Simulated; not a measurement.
# ScSbS3: a trial structure relaxed, part 2 of 3

Aim: relax a trial structure of ScSbS3 and see where it ends.

DFT PBE, scalar-relativistic, plane waves, PAW. The steps go on from the part before.

### Step 3. Rough relaxation on the coarse mesh

Input file input.yaml:

```yaml
crystal:
  lattice:
    - [4.49894318, 0.0, 0.0]
    - [0.0, 4.49894318, 0.0]
    - [0.0, 0.0, 4.99259195]
  atoms:
    - { symbol: Sc, position: [0.5, 0.5, 0.32787961] }
    - { symbol: Sb, position: [0.0, 0.0, 0.79486507] }
    - { symbol: S, position: [0.0, 0.5, 0.70218331] }
    - { symbol: S, position: [0.5, 0.0, 0.70218331] }
    - { symbol: S, position: [0.0, 0.0, 0.2091587] }
basis:
  ecutwfc: 420
kpoints:
  mp_grid: { grid: [4, 4, 4] }
hamiltonian:
  xc: pbe
scf:
  occupations: { method: gaussian, width: 0.1 }
  lower_state_search: "off"
output:
  forces: true
  stress: true
  eigenvalues: true
relax:
  adjacent_minimum: "off"
  f_tol: 0.04
  max_steps: 70
  cell: { stress_tol: 0.4 }
```

Started as:

```bash
dft run input.yaml --threads 1 --pin off --max-ram 2560MiB --backend cpu --events-out ev --progress --plain --runs-dir out
```

The log of the run:

```text
Warning: RAYON_NUM_THREADS=1 ignored (pool sized by the plan → 1); use --threads N
Engine: dft, x86_64-unknown-linux-gnu
Pseudopotentials: kind: paw
Pseudopotential: Sc, paw, valence charge 11, recommended cutoff 420 eV (normal), Sc.paw
Pseudopotential: Sb, paw, valence charge 15, recommended cutoff 420 eV (normal), Sb.paw
Pseudopotential: S, paw, valence charge 6, recommended cutoff 420 eV (normal), S.paw
Functional definition: PBE
  parameter kappa = 0.804
  parameter beta = 0.06672455060314922
  exchange = pbe_x(kappa = kappa, mu = beta*pi^2/3)
  correlation = pbe_c(beta = beta)
Crystal: 5 atoms, lattice volume = 101.053 Å³
Basis set: ecut = 420 eV, 1985 PW (Γ), exchange–correlation on 64×64×72 points (8 copies of the dense FFT grid, shifted against one another)
Bands: 27, of which v1, the nominal top of the filled ones, is band 22 counted from 1 (21 counted from 0)
Symmetry: 8 space group operations
Space group: P4mm (ITA 99), of the structure as read, at distance tolerance 4.7e-5 Å
k-points: 18 of 64 (time reversal used)
Non-local potential: Sc, projectors of the file, l = 0: 3, l = 1: 2, l = 2: 3, l = 3: 1
Non-local potential: Sb, projectors of the file, l = 0: 2, l = 1: 2, l = 2: 2, l = 3: 2
Non-local potential: S, projectors of the file, l = 0: 2, l = 1: 2, l = 2: 2
PAW form: soft (Blöchl's): semilocal exchange-correlation on the pseudo side does not see the compensation charge
PAW one-centre angular grid: Sc, 590 points (default); XC on 64 Gauss nodes
PAW one-centre angular grid: Sb, 590 points (default); XC on 64 Gauss nodes
PAW one-centre angular grid: S, 110 points (default); XC on 64 Gauss nodes
Initial density: superposition of atomic densities (neutral atoms: chi_scale 0, normalization atom), corrected by the library's trained network
Initial wavefunctions: pseudopotential atomic-orbital guess
Functional: x = pbe(κ = 0.804, μ = 0.2195149727645171), c = pbe(β = 0.06672455060314922)
SCF iter   1: F=—  HF=-11325.327729 eV  |F-HF|=—  |Δ(HF+E_count)|=         —  Δρ=4.48e-3  dr2=4.55e-2  ethr=1.77e-3  ⟨swp⟩=6.1  Hψ=2321  notcnv=0
preconditioner: auto → Kerker (q_TF=auto, 2.375 Å⁻¹)  [metal: Δε(μ)=0.022 eV  Ē_g=8.071 eV  σ=0.100 eV  W_gap=0.12  n_scr=26 (ndim 8)  ℏωp=18.8 eV  f_vac=0.000  D(μ)=5.41/eV (n_scr^D=48)]
SCF iter   2: F=—  HF=-11325.320806 eV  |F-HF|=—  |Δ(HF+E_count)|=   6.92e-3  Δρ=2.53e-3  dr2=1.55e-2  ethr=1.03e-4  ⟨swp⟩=1.3  Hψ=635  notcnv=0
SCF iter   3: F=—  HF=-11325.319585 eV  |F-HF|=—  |Δ(HF+E_count)|=   1.22e-3  Δρ=5.15e-4  dr2=4.32e-4  ethr=3.51e-5  ⟨swp⟩=2.1  Hψ=623  notcnv=0
SCF iter   4: F=—  HF=-11325.319687 eV  |F-HF|=—  |Δ(HF+E_count)|=   1.02e-4  Δρ=1.72e-4  dr2=6.70e-5  ethr=9.82e-7  ⟨swp⟩=2.1  Hψ=711  notcnv=0
SCF iter   5: F=—  HF=-11325.319858 eV  |F-HF|=—  |Δ(HF+E_count)|=   1.71e-4  Δρ=6.54e-5  dr2=7.87e-6  ethr=1.52e-7  ⟨swp⟩=2.2  Hψ=674  notcnv=0
SCF iter   6: F=—  HF=-11325.319858 eV  |F-HF|=—  |Δ(HF+E_count)|=   5.63e-7  Δρ=2.36e-5  dr2=1.07e-6  ethr=1.79e-8  ⟨swp⟩=2.6  Hψ=893  notcnv=0
SCF iter   7: F=—  HF=-11325.319858 eV  |F-HF|=—  |Δ(HF+E_count)|=   8.23e-8  Δρ=8.28e-6  dr2=1.01e-7  ethr=2.44e-9  ⟨swp⟩=2.9  Hψ=931  notcnv=0
SCF iter   8: F=-11325.319858 eV  HF=-11325.319858 eV  |F-HF|=1.13e-9  |Δ(HF+E_count)|=   2.88e-8  Δρ=2.18e-6  dr2=8.82e-9  ethr=2.27e-10  ⟨swp⟩=4.6  Hψ=1701  notcnv=0
SCF 1 converged in 8 iterations: F = -11325.319858 eV  dr2 = 8.82e-9
relax step   1: F+E_penalty+E_count = -11325.31985842 eV  Δ(F+E_penalty+E_count) = +0.000e0 eV  max|allowed force component| = 7.492e0 eV/Å  Δτ_max = 0.0000 Å  P = +24.491 GPa  Ω = 101.053 Å³  (8 SCF iters, dr2 threshold 1.00e-7 eV, accepted)
Crystal: 5 atoms, lattice volume = 112.325 Å³
Basis set: ecut = 420 eV, 2193 PW (Γ), exchange–correlation on 64×64×72 points (8 copies of the dense FFT grid, shifted against one another)
Initial density: handed on by an earlier stage of this run
Initial wavefunctions: those handed on with the density
iter 1 solved again at ethr=2.41e-3 eV; its pass at ethr=3.10e-3 eV (dr2=1.06e0 eV) is discarded
SCF iter   1: F=—  HF=-11327.753670 eV  |F-HF|=—  |Δ(HF+E_count)|=         —  Δρ=2.06e-2  dr2=1.14e0  ethr=2.41e-3  ⟨swp⟩=1.1  Hψ=2965  notcnv=0
preconditioner: auto → LDOS  [metal: Δε(μ)=0.014 eV  Ē_g=7.842 eV  σ=0.100 eV  W_gap=0.08  n_scr=26 (ndim 8)  ℏωp=17.9 eV  f_vac=0.014  D(μ)=3.38/eV (n_scr^D=26)  β→1.0]
SCF iter   2: F=—  HF=-11327.672688 eV  |F-HF|=—  |Δ(HF+E_count)|=   8.10e-2  Δρ=1.35e-2  dr2=3.49e-1  ethr=2.41e-3  ⟨swp⟩=2.6  Hψ=1064  notcnv=0
SCF iter   3: F=—  HF=-11327.601368 eV  |F-HF|=—  |Δ(HF+E_count)|=   7.13e-2  Δρ=6.72e-3  dr2=1.03e-1  ethr=7.93e-4  ⟨swp⟩=2.7  Hψ=1101  notcnv=0
SCF iter   4: F=—  HF=-11327.590060 eV  |F-HF|=—  |Δ(HF+E_count)|=   1.13e-2  Δρ=2.70e-3  dr2=1.73e-2  ethr=2.34e-4  ⟨swp⟩=1.1  Hψ=520  notcnv=0
SCF iter   5: F=—  HF=-11327.588701 eV  |F-HF|=—  |Δ(HF+E_count)|=   1.36e-3  Δρ=5.79e-4  dr2=6.57e-4  ethr=3.94e-5  ⟨swp⟩=2.2  Hψ=637  notcnv=0
SCF iter   6: F=—  HF=-11327.588774 eV  |F-HF|=—  |Δ(HF+E_count)|=   7.35e-5  Δρ=3.86e-4  dr2=3.39e-4  ethr=1.49e-6  ⟨swp⟩=2.2  Hψ=712  notcnv=0
SCF iter   7: F=—  HF=-11327.588917 eV  |F-HF|=—  |Δ(HF+E_count)|=   1.43e-4  Δρ=1.07e-4  dr2=2.21e-5  ethr=7.70e-7  ⟨swp⟩=2.3  Hψ=632  notcnv=0
SCF iter   8: F=—  HF=-11327.588920 eV  |F-HF|=—  |Δ(HF+E_count)|=   2.78e-6  Δρ=3.17e-5  dr2=1.11e-6  ethr=5.02e-8  ⟨swp⟩=2.4  Hψ=789  notcnv=0
SCF iter   9: F=-11327.588921 eV  HF=-11327.588921 eV  |F-HF|=2.65e-8  |Δ(HF+E_count)|=   3.25e-7  Δρ=6.84e-6  dr2=8.05e-8  ethr=1.14e-9  ⟨swp⟩=6.9  Hψ=2092  notcnv=0
SCF 2 converged in 9 iterations: F = -11327.588921 eV  dr2 = 8.05e-8
relax step   2: F+E_penalty+E_count = -11327.58892058 eV  Δ(F+E_penalty+E_count) = -2.269e0 eV  max|allowed force component| = 1.828e0 eV/Å  Δτ_max = 0.1911 Å  P = +8.561 GPa  Ω = 112.325 Å³  energy of the carried Pulay correction = -2.676e-3 eV  (9 SCF iters, dr2 threshold 5.00e-7 eV, accepted)
Crystal: 5 atoms, lattice volume = 117.634 Å³
Basis set: ecut = 420 eV, 2289 PW (Γ), exchange–correlation on 64×64×72 points (8 copies of the dense FFT grid, shifted against one another)
iter 1 solved again at ethr=4.54e-4 eV; its pass at ethr=3.10e-3 eV (dr2=2.00e-1 eV) is discarded
SCF iter   1: F=—  HF=-11328.346338 eV  |F-HF|=—  |Δ(HF+E_count)|=         —  Δρ=1.01e-2  dr2=2.04e-1  ethr=4.54e-4  ⟨swp⟩=1.1  Hψ=2854  notcnv=0
preconditioner: auto → LDOS  [metal: Δε(μ)=0.025 eV  Ē_g=7.534 eV  σ=0.100 eV  W_gap=0.14  n_scr=26 (ndim 8)  ℏωp=17.5 eV  f_vac=0.059  D(μ)=3.12/eV (n_scr^D=18)  β→1.0]
SCF iter   2: F=—  HF=-11328.333918 eV  |F-HF|=—  |Δ(HF+E_count)|=   1.24e-2  Δρ=8.05e-3  dr2=7.16e-2  ethr=4.54e-4  ⟨swp⟩=2.4  Hψ=969  notcnv=0
SCF iter   3: F=—  HF=-11328.312714 eV  |F-HF|=—  |Δ(HF+E_count)|=   2.12e-2  Δρ=1.73e-3  dr2=5.01e-3  ethr=1.63e-4  ⟨swp⟩=2.0  Hψ=944  notcnv=0
SCF iter   4: F=—  HF=-11328.312263 eV  |F-HF|=—  |Δ(HF+E_count)|=   4.51e-4  Δρ=7.54e-4  dr2=1.33e-3  ethr=1.14e-5  ⟨swp⟩=2.0  Hψ=811  notcnv=0
SCF iter   5: F=—  HF=-11328.312170 eV  |F-HF|=—  |Δ(HF+E_count)|=   9.37e-5  Δρ=3.15e-4  dr2=1.89e-4  ethr=3.02e-6  ⟨swp⟩=2.2  Hψ=693  notcnv=0
SCF iter   6: F=—  HF=-11328.312320 eV  |F-HF|=—  |Δ(HF+E_count)|=   1.50e-4  Δρ=8.72e-5  dr2=9.68e-6  ethr=4.30e-7  ⟨swp⟩=2.1  Hψ=659  notcnv=0
SCF iter   7: F=—  HF=-11328.312322 eV  |F-HF|=—  |Δ(HF+E_count)|=   2.48e-6  Δρ=2.68e-5  dr2=1.27e-6  ethr=2.20e-8  ⟨swp⟩=2.0  Hψ=868  notcnv=0
SCF iter   8: F=-11328.312323 eV  HF=-11328.312323 eV  |F-HF|=3.17e-8  |Δ(HF+E_count)|=   9.28e-7  Δρ=8.32e-6  dr2=1.32e-7  ethr=1.14e-9  ⟨swp⟩=7.1  Hψ=2125  notcnv=0
SCF 3 converged in 8 iterations: F = -11328.312323 eV  dr2 = 1.32e-7
relax step   3: F+E_penalty+E_count = -11328.31232305 eV  Δ(F+E_penalty+E_count) = -7.234e-1 eV  max|allowed force component| = 1.463e0 eV/Å  Δτ_max = 0.1909 Å  P = +6.173 GPa  Ω = 117.634 Å³  energy of the carried Pulay correction = -3.841e-3 eV  (8 SCF iters, dr2 threshold 5.00e-7 eV, accepted)
[... from here on, the SCF cycles and remarks between the steps are left out ...]
relax step   4: F+E_penalty+E_count = -11328.90997859 eV  Δ(F+E_penalty+E_count) = -5.977e-1 eV  max|allowed force component| = 7.911e-1 eV/Å  Δτ_max = 0.1937 Å  P = +4.400 GPa  Ω = 123.566 Å³  energy of the carried Pulay correction = -5.078e-3 eV  (8 SCF iters, dr2 threshold 5.00e-7 eV, accepted)
relax step   5: F+E_penalty+E_count = -11329.26247421 eV  Δ(F+E_penalty+E_count) = -3.525e-1 eV  max|allowed force component| = 5.066e-1 eV/Å  Δτ_max = 0.1201 Å  P = +1.906 GPa  Ω = 131.554 Å³  energy of the carried Pulay correction = -6.646e-3 eV  (8 SCF iters, dr2 threshold 5.00e-7 eV, accepted)
relax step   6: F+E_penalty+E_count = -11329.40648989 eV  Δ(F+E_penalty+E_count) = -1.440e-1 eV  max|allowed force component| = 1.713e-1 eV/Å  Δτ_max = 0.0606 Å  P = +0.305 GPa  Ω = 137.913 Å³  energy of the carried Pulay correction = -7.821e-3 eV  (8 SCF iters, dr2 threshold 5.00e-7 eV, accepted)
relax step   7: F+E_penalty+E_count = -11329.45073921 eV  Δ(F+E_penalty+E_count) = -4.425e-2 eV  max|allowed force component| = 2.539e-1 eV/Å  Δτ_max = 0.0537 Å  P = -0.402 GPa  Ω = 141.447 Å³  energy of the carried Pulay correction = -8.448e-3 eV  (8 SCF iters, dr2 threshold 5.00e-7 eV, accepted)
relax step   8: F+E_penalty+E_count = -11329.42221891 eV  Δ(F+E_penalty+E_count) = +2.852e-2 eV  max|allowed force component| = 4.563e-1 eV/Å  Δτ_max = 0.0998 Å  P = -0.808 GPa  Ω = 140.868 Å³  energy of the carried Pulay correction = -8.346e-3 eV  (8 SCF iters, dr2 threshold 5.00e-7 eV, rejected (line search))
relax step   9: F+E_penalty+E_count = -11329.46554240 eV  Δ(F+E_penalty+E_count) = -1.480e-2 eV  max|allowed force component| = 4.326e-2 eV/Å  Δτ_max = 0.0391 Å  P = -0.409 GPa  Ω = 140.148 Å³  energy of the carried Pulay correction = -8.220e-3 eV  (9 SCF iters, accepted)
relax step  10: F+E_penalty+E_count = -11329.47070090 eV  Δ(F+E_penalty+E_count) = -5.158e-3 eV  max|allowed force component| = 1.158e-1 eV/Å  Δτ_max = 0.0209 Å  P = +0.093 GPa  Ω = 138.074 Å³  energy of the carried Pulay correction = -7.850e-3 eV  (7 SCF iters, dr2 threshold 5.00e-7 eV, accepted)
relax step  11: F+E_penalty+E_count = -11329.47284674 eV  Δ(F+E_penalty+E_count) = -2.146e-3 eV  max|allowed force component| = 4.688e-2 eV/Å  Δτ_max = 0.0152 Å  P = +0.064 GPa  Ω = 137.501 Å³  energy of the carried Pulay correction = -7.747e-3 eV  (6 SCF iters, dr2 threshold 5.00e-7 eV, accepted)
relax step  12: F+E_penalty+E_count = -11329.47285357 eV  Δ(F+E_penalty+E_count) = -6.825e-6 eV  max|allowed force component| = 4.884e-2 eV/Å  Δτ_max = 0.0071 Å  P = -0.061 GPa  Ω = 137.493 Å³  energy of the carried Pulay correction = -7.745e-3 eV  (6 SCF iters, dr2 threshold 1.37e-7 eV, accepted)
relax step  13: F+E_penalty+E_count = -11329.47302723 eV  Δ(F+E_penalty+E_count) = -1.737e-4 eV  max|allowed force component| = 2.545e-3 eV/Å  Δτ_max = 0.0021 Å  P = -0.001 GPa  Ω = 137.381 Å³  energy of the carried Pulay correction = -7.725e-3 eV  (6 SCF iters, dr2 threshold 1.49e-7 eV, accepted)
relax step  14: F+E_penalty+E_count = -11329.54487217 eV  Δ(F+E_penalty+E_count) = -7.184e-2 eV  max|allowed force component| = 1.335e-2 eV/Å  Δτ_max = 0.0000 Å  P = +0.760 GPa  Ω = 137.381 Å³  stress off target by 1.86e0 GPa  SCF on the basis re-selected at this cell (its energy is not comparable with the rows above)  (7 SCF iters)
relax step  15: F+E_penalty+E_count = -11329.57920547 eV  Δ(F+E_penalty+E_count) = -3.433e-2 eV  max|allowed force component| = 1.131e-1 eV/Å  Δτ_max = 0.0415 Å  P = +0.010 GPa  Ω = 140.709 Å³  energy of the carried Pulay correction = -3.873e-4 eV  (7 SCF iters, dr2 threshold 5.00e-7 eV, accepted)
relax step  16: F+E_penalty+E_count = -11329.58212684 eV  Δ(F+E_penalty+E_count) = -2.921e-3 eV  max|allowed force component| = 5.348e-2 eV/Å  Δτ_max = 0.0135 Å  P = -0.076 GPa  Ω = 140.104 Å³  energy of the carried Pulay correction = -3.190e-4 eV  (7 SCF iters, dr2 threshold 5.00e-7 eV, accepted)
relax step  17: F+E_penalty+E_count = -11329.58235713 eV  Δ(F+E_penalty+E_count) = -2.303e-4 eV  max|allowed force component| = 7.981e-3 eV/Å  Δτ_max = 0.0037 Å  P = -0.007 GPa  Ω = 139.960 Å³  energy of the carried Pulay correction = -3.020e-4 eV  (5 SCF iters, dr2 threshold 1.79e-7 eV, accepted)
iter 1 solved again at ethr=1.26e-7 eV; its pass at ethr=3.10e-3 eV (dr2=5.55e-5 eV) is discarded
SCF iter   1: F=—  HF=-11329.582334 eV  |F-HF|=—  |Δ(HF+E_count)|=         —  Δρ=3.99e-5  dr2=3.97e-7  ethr=1.26e-7  ⟨swp⟩=3.3  Hψ=3556  notcnv=0
preconditioner: auto → Resta (q_TF=auto, 2.250 Å⁻¹)  ε∞=6.0  [insulator: Δε(μ)=0.566 eV  Ē_g=7.177 eV  σ=0.100 eV  W_gap=1.00  n_scr=28 (ndim 8)  ℏωp=16.0 eV  f_vac=0.121  D(μ)=0.00/eV (n_scr^D=0)  ε∞_Penn≈6.0]
SCF iter   2: F=—  HF=-11329.582619 eV  |F-HF|=—  |Δ(HF+E_count)|=   2.85e-4  Δρ=2.08e-5  dr2=1.39e-7  ethr=9.02e-10  ⟨swp⟩=2.2  Hψ=863  notcnv=0
SCF iter   3: F=—  HF=-11329.582620 eV  |F-HF|=—  |Δ(HF+E_count)|=   9.87e-7  Δρ=2.27e-6  dr2=1.65e-8  ethr=3.16e-10  ⟨swp⟩=2.0  Hψ=773  notcnv=0
SCF iter   4: F=—  HF=-11329.582620 eV  |F-HF|=—  |Δ(HF+E_count)|=   7.51e-9  Δρ=1.02e-6  dr2=5.01e-9  ethr=3.74e-11  ⟨swp⟩=2.0  Hψ=685  notcnv=0
SCF iter   5: F=-11329.582620 eV  HF=-11329.582620 eV  |F-HF|=3.64e-12  |Δ(HF+E_count)|=   5.06e-9  Δρ=6.06e-7  dr2=9.01e-10  ethr=7.27e-12  ⟨swp⟩=4.2  Hψ=1599  notcnv=0
SCF 18 converged in 5 iterations: F = -11329.582620 eV  dr2 = 9.01e-10
relax step  18: F+E_penalty+E_count = -11329.58261957 eV  Δ(F+E_penalty+E_count) = -2.624e-4 eV  max|allowed force component| = 7.941e-3 eV/Å  Δτ_max = 0.0000 Å  P = -0.010 GPa  Ω = 139.960 Å³  stress off target by 1.09e-2 GPa  SCF on the basis re-selected at this cell (its energy is not comparable with the rows above)  (5 SCF iters)
basis re-selected at this cell: Δ(F+E_penalty+E_count) = -2.624e-4 eV, ΔP = -0.003 GPa vs the last step (what re-selecting the basis moved, of the pressure what is left beyond the Pulay correction that the steps carried, after the strain that the cell walked since its last selection, with what the two solves' SCF thresholds leave and, on support functions, any second-order correction that the steps lacked; it is no measure of the basis error at this ecutwfc). This SCF's stress stands 1.09e-2 GPa from its target on what of the cell is left free (relax.cell.stress_tol is 4.00e-1 GPa) and its largest allowed force component is 7.94e-3 eV/Å (relax.f_tol is 4.00e-2 eV/Å): within both
SCF converged after 5 iterations
Free energy (F): -11329.582620 eV
Harris-Foulkes:  -11329.582620 eV  (|F-HF|=3.64e-12)
Internal energy: -11329.582619 eV  (E = F + TS)
E sigma→0 (E₀):  -11329.582619 eV
Entropy (-TS):   -0.000001 eV (-0.000 meV/atom)
Fermi energy:    6.242107 eV
--- Per-component energies (eV) ---
  E_band       = -464.762959
  E_kinetic    = 786.111361
  E_local      = -3772.754899  (includes V_loc(G=0)·N_el)
  E_nonlocal   = 528.672817
  E_hartree    = 1551.055188
  E_xc         = -534.001739
  E_vxc        = -487.281863  (∫ρ·V_xc dr)
  E_paw        = -7329.579849  (= ΣΔE_a)
  E_vpaw       = -621.620544  (= ΣTr[D̂ρ^β])
  E_aug_tail   = 0.000014  (compensation charges beyond the density's cutoff)
  E_ewald      = -2559.085510
  E_smearing   = -0.000001  (= −TS)
  E_closure    = -0.000000  (closes the sum)
  Σ components = -11329.582620   (vs F -11329.582620, Δ=0.00e0)
--- Forces (eV/Å), atoms counted from 1 ---
  atom   1  Sc    -0.00000000     0.00000000     0.00222460
  atom   2  Sb     0.00000000    -0.00000000    -0.00794709
  atom   3  S     -0.00000000    -0.00000000     0.00007175
  atom   4  S      0.00000000     0.00000000     0.00007175
  atom   5  S      0.00000000     0.00000000     0.00554897
  max |Σ_I F_I| component: 3.00e-5 eV/Å
--- Stress (GPa, compression-positive) ---
       -0.010882      -0.000000       0.000000
       -0.000000      -0.010882       0.000000
        0.000000       0.000000      -0.006919
  P = ⅓ Tr σ = -0.0096 GPa (-0.096 kbar)
--- Band table (eV; the first three rows and the last of 18) ---
  k-point 0: bands = ["-44.8487", "-23.8212", "-23.8203", "-23.7579", "-23.7579", "-23.7579", "-23.5847", "-23.3846", "-23.3846", "-8.5271", "-6.2744", "-6.2047", "-2.6410", "0.5090", "0.5090", "2.9340", "2.9867", "3.3092", "3.5043", "3.5043", "4.5113", "4.5113", "6.6721", "6.7058", "7.4741", "7.4741", "7.8257"]
  k-point 1: bands = ["-44.8487", "-23.8212", "-23.8203", "-23.7579", "-23.7579", "-23.7579", "-23.5847", "-23.3846", "-23.3846", "-8.4847", "-6.3526", "-6.2740", "-2.3602", "0.5281", "0.5281", "2.0496", "2.9693", "3.5559", "3.5559", "4.1167", "4.2666", "4.2666", "6.6745", "6.8383", "7.7563", "7.7563", "7.9177"]
  k-point 2: bands = ["-44.8487", "-23.8212", "-23.8203", "-23.7579", "-23.7579", "-23.7579", "-23.5847", "-23.3846", "-23.3846", "-8.4386", "-6.4940", "-6.2736", "-2.0573", "0.5476", "0.5476", "1.5283", "2.9521", "3.6564", "3.6564", "3.9998", "3.9998", "4.5697", "6.6769", "6.9349", "7.8137", "7.9111", "7.9111"]
  k-point 17: bands = ["-44.8483", "-23.8222", "-23.8158", "-23.7592", "-23.7592", "-23.7567", "-23.5821", "-23.3946", "-23.3946", "-7.0380", "-7.0380", "-6.4255", "-4.0880", "0.5785", "1.5998", "1.5998", "1.7132", "3.5706", "4.0594", "4.2566", "4.2566", "4.9508", "6.6518", "6.7877", "6.7877", "7.8684", "7.9476"]
--- Relaxed structure (16 steps of the walk, 15 accepted, 2 SCFs on fresh bases) ---
  F+E_penalty+E_count = -11329.58261957 eV   max|allowed force component| = 7.941e-3 eV/Å   (the final SCF, on the basis selected at the relaxed cell)
  cell:  # Å, volume = 139.9597 Å³
    - [4.641416254527413, -5.58071553322093e-34, 4.7901141660146326e-33]
    - [1.8602385110736435e-34, 4.641416254527413, 0.0]
    - [5.315711816752843e-33, 0.0, 6.49683514731586]
  atoms:
    - { symbol: Sc, position: [0.5, 0.5, 0.45454075873746547] }
    - { symbol: Sb, position: [1.750599963418198e-33, -1.6472184286297693e-83, 0.8311780583165342] }
    - { symbol: S, position: [2.0315307232514715e-33, 0.5, 0.6215507465111306] }
    - { symbol: S, position: [0.5, -8.559075724362483e-68, 0.6215507465111306] }
    - { symbol: S, position: [-3.3917707070537206e-33, -2.0590230357872116e-83, 0.2074496899237396] }
```

Run time: 3.4 min. Hardware: 1 thread of Intel Xeon at 2.50GHz (Skylake/Cascade Lake), shared host; peak memory 0.41 GiB.

Relaxation path:

```csv
step,E - E(step 1) (eV/cell),largest force component (eV/Å),pressure (GPa),volume (Å³)
1,0.0000,7.4918,24.49,101.05
2,-2.2691,1.8282,8.56,112.33
3,-2.9925,1.4632,6.17,117.63
4,-3.5901,0.7911,4.40,123.57
5,-3.9426,0.5066,1.91,131.55
6,-4.0866,0.1713,0.31,137.91
7,-4.1309,0.2539,-0.40,141.45
8,-4.1024,0.4563,-0.81,140.87
9,-4.1457,0.0433,-0.41,140.15
10,-4.1508,0.1158,0.09,138.07
11,-4.1530,0.0469,0.06,137.50
12,-4.1530,0.0488,-0.06,137.49
13,-4.1532,0.0025,0.00,137.38
14,-4.2250,0.0134,0.76,137.38
15,-4.2593,0.1131,0.01,140.71
16,-4.2623,0.0535,-0.08,140.10
17,-4.2625,0.0080,-0.01,139.96
18,-4.2628,0.0079,-0.01,139.96
```

Step 1 is the start. Steps 14, 18 each repeat the geometry before them on a plane-wave basis chosen anew, so the energy can jump there without any move. Step 8 was tried and not accepted.

|  | before | after | change |
| --- | --- | --- | --- |
| a (Å) | 4.499 | 4.641 | +3.2 % |
| b (Å) | 4.499 | 4.641 | +3.2 % |
| c (Å) | 4.993 | 6.497 | +30.1 % |
| volume (Å³/atom) | 20.21 | 27.99 | +38.5 % |
| shortest distance (Å) | 2.068 | 2.445 | +18.2 % |
| space group (0.01 Å) | P4mm | P4mm | same |

The end holds layers, chains or molecules that no bond joins, and this functional has no dispersion term, so the space between them comes out too large.

The run keeps the 8 symmetry operations of the start, so it could not have lowered the symmetry.

[end of part 2 of 3]
